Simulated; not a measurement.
# Pt: energies, forces and stress near the listed structure, part 2 of 2

A set of self-consistent runs on Pt under further strains and shifts, swapped elements, other functionals, to map its energy surface near the listed cell.

DFT PBE, scalar-relativistic, plane waves, PAW. The steps go on from the part before.

### 7 A distortion of lower symmetry

The COD entry's cell or inner coordinates are ideal or old and differ from later refinements, so a difference from it is no clean test against experiment.

Against the listed cell: strain xx, yy, zz, yz, xz, xy = +1.1, +1.1, +1.1, -1.0, +1.0, +1.0 %.

File input.yaml:

```yaml
crystal:
  lattice:
    - [0.039158, 1.960014532, 1.960014532]
    - [1.999172532, 0.0, 1.999172532]
    - [1.999172532, 1.999172532, 0.0]
  atoms:
    - { symbol: Pt, position: [0.0, 0.0, 0.0] }
basis:
  ecutwfc: 420
kpoints:
  mp_grid: { grid: [16, 18, 18] }
hamiltonian:
  xc: pbe
scf:
  occupations: { method: gaussian, width: 0.1 }
output:
  forces: true
  stress: true
  eigenvalues: true
  populations: true
  write_density: true
  write_potential: true
  elf: true
  volumetric_format: npy
```

The run is started by

```sh
dft run input.yaml --threads 1 --pin off --max-ram 1331MiB --backend cpu --events-out ev --progress --plain --runs-dir out
```

What it wrote, cut to the lines that bear on the results:

```text
Warning: crystal.symmetry: narrowed to the stabiliser of the k-point mesh — unitary ops 12 → 4; excluded 8 operations that carry a point of the 16×18×18 mesh (shift [0, 0, 0]) off the mesh (the run samples exactly the mesh kpoints.mp_grid names, as under crystal.symmetry.detect: false, [...]
Warning: RAYON_NUM_THREADS=1 ignored (pool sized by the plan → 1); use --threads N
[...]
Pseudopotentials: kind: paw
Pseudopotential: Pt, paw, valence charge 18, recommended cutoff 420 eV (normal), Pt.paw
Functional definition: PBE
[...]
Crystal: 1 atoms, lattice volume = 15.511 Å³
Basis set: ecut = 420 eV, 307 PW (Γ), exchange–correlation on 40×40×40 points (8 copies of the dense FFT grid, shifted against one another)
Bands: 13, of which v1, the nominal top of the filled ones, is band 9 counted from 1 (8 counted from 0)
Symmetry: 4 space group operations
k-points: 1379 of 5184
[...]
SCF iter   1: F=—  HF=-12523.013160 eV  |F-HF|=—  |Δ(HF+E_count)|=         —  Δρ=3.63e-3  dr2=3.57e-4  ethr=1.77e-3  ⟨swp⟩=5.0  Hψ=98295  notcnv=0
[...]
SCF iter   6: F=-12523.013701 eV  HF=-12523.013701 eV  |F-HF|=1.06e-9  |Δ(HF+E_count)|=   1.27e-8  Δρ=3.70e-6  dr2=1.71e-9  ethr=1.56e-10  ⟨swp⟩=4.9  Hψ=89461  notcnv=0
[...]
SCF converged after 6 iterations
Free energy (F): -12523.013701 eV
[...]
E sigma→0 (E₀):  -12523.008656 eV
Entropy (-TS):   -0.010090 eV (-10.090 meV/atom)
Fermi energy:    22.530743 eV
[...]
--- Forces (eV/Å), atoms counted from 1 ---
  atom   1  Pt    -0.00000000     0.00000000     0.00000000
[...]
--- Stress (GPa, compression-positive) ---
        2.277112      -1.350986      -1.350986
       -1.350985       2.380334       1.352913
       -1.350985       1.352913       2.380334
  P = ⅓ Tr σ = 2.3459 GPa (23.459 kbar)
--- Band table (eV; the first three rows and the last of 1379) ---
  k-point 0: bands = ["-75.8675", "-29.8972", "-29.8693", "-29.8670", "12.6209", "18.7756", "18.7756", "19.1436", "20.9869", "20.9879", "37.2157", "41.7110", "41.7115"]
[...]
--- Löwdin populations: 1 site ---
  site symbol       q [e]
     0     Pt     17.8525
  spilling = 0.008194 (of n_electrons = 18.000000)
```

Wall time 59 s (1 thread of an x86-64 CPU, shared host); peak memory 0.53 GiB.

Per atom:

| atom | Löwdin electrons |
| --- | --- |
| Pt1 | 17.85 |

Axes a, b and c in the maps are those of this run's conventional cell (a, b, c = 2.827, 2.827, 6.722 Å).

Density in a lattice plane of the grid's cell (edges 2.83 and 6.72 Å, at 0.000 of the third edge), which holds Pt.

Ten even steps from '0' (0.13 e/Å³) to '9' (11.95 e/Å³):
```
7630000036
3210000012
0000000000
0000000000
0000000000
0000111000
0000111000
0000000000
0000000000
0000000000
0000000000
0000000000
0000111000
0000111000
0000000000
0000000000
0000000000
3210000012
7630000036
9841000148
```
Columns run along the first of these edges and rows up along the second, over one cell in 10 and 20 even steps from the bottom left corner. Atoms in the plane (fractional): Pt at (0.00, 0.00).

ELF in the same plane.

Values, 12 rows by 6 columns:
```
0.62 0.53 0.28 0.24 0.28 0.53
0.25 0.26 0.25 0.23 0.25 0.26
0.24 0.24 0.28 0.36 0.28 0.24
0.23 0.25 0.36 0.46 0.36 0.25
0.17 0.22 0.27 0.30 0.27 0.22
0.12 0.16 0.25 0.29 0.25 0.16
0.17 0.22 0.27 0.30 0.27 0.22
0.23 0.25 0.36 0.46 0.36 0.25
0.24 0.24 0.28 0.36 0.28 0.24
0.25 0.26 0.25 0.23 0.25 0.26
0.62 0.53 0.28 0.24 0.28 0.53
0.66 0.65 0.37 0.27 0.37 0.65
```
Columns run along the first of these edges and rows up along the second, over one cell in 6 and 12 even steps from the bottom left corner. Atoms in the plane (fractional): Pt at (0.00, 0.00).

Both are smooth fields of the valence electrons: close to the nuclei they are not physical.

### 8 One element swapped, cell strained: Pt → Os, first probe

What differs from the listed cell: Os takes all sites of Pt, and lengths are scaled by 1.035 as a first guess of the size; strain xx, yy, zz, yz, xz, xy = +4.9, +4.9, +4.9, +0.0, +0.0, +0.0 %.

File input.yaml:

```yaml
crystal:
  lattice:
    - [0.0, 2.1263660083, 2.1263660083]
    - [2.1263660083, 0.0, 2.1263660083]
    - [2.1263660083, 2.1263660083, 0.0]
  atoms:
    - { symbol: Os, position: [0.0, 0.0, 0.0] }
basis:
  ecutwfc: 420
kpoints:
  mp_grid: { grid: [8, 8, 8] }
hamiltonian:
  xc: pbe
scf:
  occupations: { method: gaussian, width: 0.1 }
output:
  forces: true
  stress: true
  eigenvalues: true
```

The run is started by

```sh
dft run input.yaml --threads 1 --pin off --max-ram 1331MiB --backend cpu --events-out ev --progress --plain --runs-dir out
```

What it wrote, cut to the lines that bear on the results:

```text
[...]
SCF converged after 6 iterations
Free energy (F): -11383.282133 eV
[...]
E sigma→0 (E₀):  -11383.277494 eV
Entropy (-TS):   -0.009278 eV (-9.278 meV/atom)
Fermi energy:    17.253640 eV
[...]
--- Forces (eV/Å), atoms counted from 1 ---
  atom   1  Os    -0.00000000    -0.00000000     0.00000000
[...]
--- Stress (GPa, compression-positive) ---
      -55.453231       0.000000       0.000000
       -0.000000     -55.453231       0.000000
       -0.000000       0.000000     -55.453231
  P = ⅓ Tr σ = -55.4532 GPa (-554.532 kbar)
--- Band table (eV; the first three rows and the last of 29) ---
  k-point 0: bands = ["-68.8043", "-27.9567", "-27.9567", "-27.9567", "9.1290", "15.4851", "15.4851", "15.4851", "17.3326", "17.3326", "30.8897", "34.9472"]
[...]
```

Run time: 3 s. Hardware: 1 thread of an x86-64 CPU, shared host; peak memory 0.28 GiB.

### 9 Substitution of an element, cell strained: Pt → Os

Changes to input.yaml since step 8:

```diff
@@ -10,3 +10,3 @@
 kpoints:
-  mp_grid: { grid: [8, 8, 8] }
+  mp_grid: { grid: [16, 16, 16] }
 hamiltonian:
@@ -19 +19,5 @@
   eigenvalues: true
+  write_density: true
+  write_potential: true
+  elf: true
+  volumetric_format: npy
```

The run is started by

```sh
dft run input.yaml --threads 1 --pin off --max-ram 1331MiB --backend cpu --events-out ev --progress --plain --runs-dir out
```

What it wrote, cut to the lines that bear on the results:

```text
Warning: RAYON_NUM_THREADS=1 ignored (pool sized by the plan → 1); use --threads N
[...]
Pseudopotentials: kind: paw
Pseudopotential: Os, paw, valence charge 16, recommended cutoff 420 eV (normal), Os.paw
Functional definition: PBE
[...]
Crystal: 1 atoms, lattice volume = 19.228 Å³
Basis set: ecut = 420 eV, 339 PW (Γ), exchange–correlation on 48×48×48 points (8 copies of the dense FFT grid, shifted against one another)
Bands: 12, of which v1, the nominal top of the filled ones, is band 8 counted from 1 (7 counted from 0)
Symmetry: 48 space group operations
Space group: Fm-3m (ITA 225), of the structure as read, at distance tolerance 2.7e-5 Å
k-points: 145 of 4096
[...]
SCF iter   1: F=—  HF=-11383.270127 eV  |F-HF|=—  |Δ(HF+E_count)|=         —  Δρ=4.69e-3  dr2=2.84e-3  ethr=1.77e-3  ⟨swp⟩=5.0  Hψ=8936  notcnv=0
[...]
SCF iter   6: F=-11383.270324 eV  HF=-11383.270324 eV  |F-HF|=5.46e-12  |Δ(HF+E_count)|=  3.26e-10  Δρ=3.58e-7  dr2=1.00e-11  ethr=6.27e-12  ⟨swp⟩=4.3  Hψ=8194  notcnv=0
[...]
SCF converged after 6 iterations
Free energy (F): -11383.270324 eV
[...]
E sigma→0 (E₀):  -11383.267050 eV
Entropy (-TS):   -0.006547 eV (-6.547 meV/atom)
Fermi energy:    17.392573 eV
[...]
--- Forces (eV/Å), atoms counted from 1 ---
  atom   1  Os    -0.00000000    -0.00000000     0.00000000
[...]
--- Stress (GPa, compression-positive) ---
      -55.399134       0.000000       0.000000
        0.000000     -55.399134       0.000000
        0.000000      -0.000000     -55.399134
  P = ⅓ Tr σ = -55.3991 GPa (-553.991 kbar)
--- Band table (eV; the first three rows and the last of 145) ---
  k-point 0: bands = ["-68.8079", "-27.9604", "-27.9604", "-27.9604", "9.1278", "15.4783", "15.4783", "15.4783", "17.3341", "17.3341", "30.8745", "34.9543"]
[...]
```

Wall time 8.4 s (1 thread of an x86-64 CPU, shared host); peak memory 0.32 GiB.

The maps below are laid out on this run's own conventional cell (a, b, c = 4.253, 4.253, 4.253 Å).

Density in a lattice plane of the grid's cell (edges 4.25 and 4.25 Å, at 0.000 of the third edge), which holds Os.

Ten even steps from '0' (0.11 e/Å³) to '9' (7.88 e/Å³):
```
998631000000000000013589
876420000000000000002467
543210000000000000001234
111000000000000000000011
000000000000000000000000
000000000011111000000000
000000001234543210000000
000000002467876420000000
000000013689998531000000
000000013699999631000000
000000013589998631000000
000000002467876420000000
000000001234543210000000
000000000011111000000000
000000000000000000000000
111000000000000000000011
543210000000000000001234
876420000000000000002467
998531000000000000013689
999631000000000000013699
```
Columns run along the first of these edges and rows up along the second, over one cell in 24 and 20 even steps from the bottom left corner. Atoms in the plane (fractional): Os at (0.00, 0.00), Os at (0.50, 0.50).

ELF in the same plane.

Ten even steps from ' ' (0.14) to '@' (0.69):
```
++##@@@@##==::......          ......::==##@@@@**
@@@@@@%%**--::::::......  ......::::::--**%%@@@@
@@@@##++--::::----::..........::----::::--++##@@
**++==--::--------::::......::::--------::--==++
::::::::----==----::::::::::::::----==----::::::
....::::--------::--==++**++==--::--------::::..
......::----::::--++##@@@@@@##++--::::----::....
  ......::::::--**%%@@@@@@@@@@%%**--::::::......
      ......::==##@@@@##++**@@@@##==::......    
      ......::++%%@@%%==..==%%@@%%++::......    
      ......::==##@@@@**++##@@@@##==::......    
  ......::::::--**%%@@@@@@@@@@%%**--::::::......
......::----::::--++##@@@@@@##++--::::----::....
....::::--------::--==++**++==--::--------::::..
::::::::----==----::::::::::::::----==----::::::
**++==--::--------::::......::::--------::--==++
@@@@##++--::::----::..........::----::::--++##@@
@@@@@@%%**--::::::......  ......::::::--**%%@@@@
++**@@@@##==::......          ......::==##@@@@##
..==%%@@%%++::......          ......::++%%@@%%==
```
Columns run along the first of these edges and rows up along the second, over one cell in 24 and 20 even steps from the bottom left corner. Atoms in the plane (fractional): Os at (0.00, 0.00), Os at (0.50, 0.50).

Both are smooth fields of the valence electrons: close to the nuclei they are not physical.

### 10 Summary of results

What follows sums up all 2 parts.

```
step                                                case  energy (meV/atom)  pressure (GPa)  largest force (eV/Å)  gap on the mesh (eV)
   2        another functional, on a distorted cell: LDA                n/a           -23.6                  0.00                  0.00
   5     another functional, on a distorted cell: r2SCAN                n/a           -18.8                  0.00                  0.00
   6                 functional and cell changed: r2SCAN                n/a            33.6                  0.00                  0.00
   7                      a distortion of lower symmetry               +0.0             2.3                  0.00                  0.00
   9  substitution of an element, cell strained: Pt → Os                n/a           -55.4                  0.00                  0.00
```

Energies are counted from step 7, with the smearing taken to zero. Other atoms or functionals have another zero of energy (n/a). A gap of 0.00 means none on the mesh at this level.

**Reading.** Spin-orbit coupling is left out for Os, Pt.
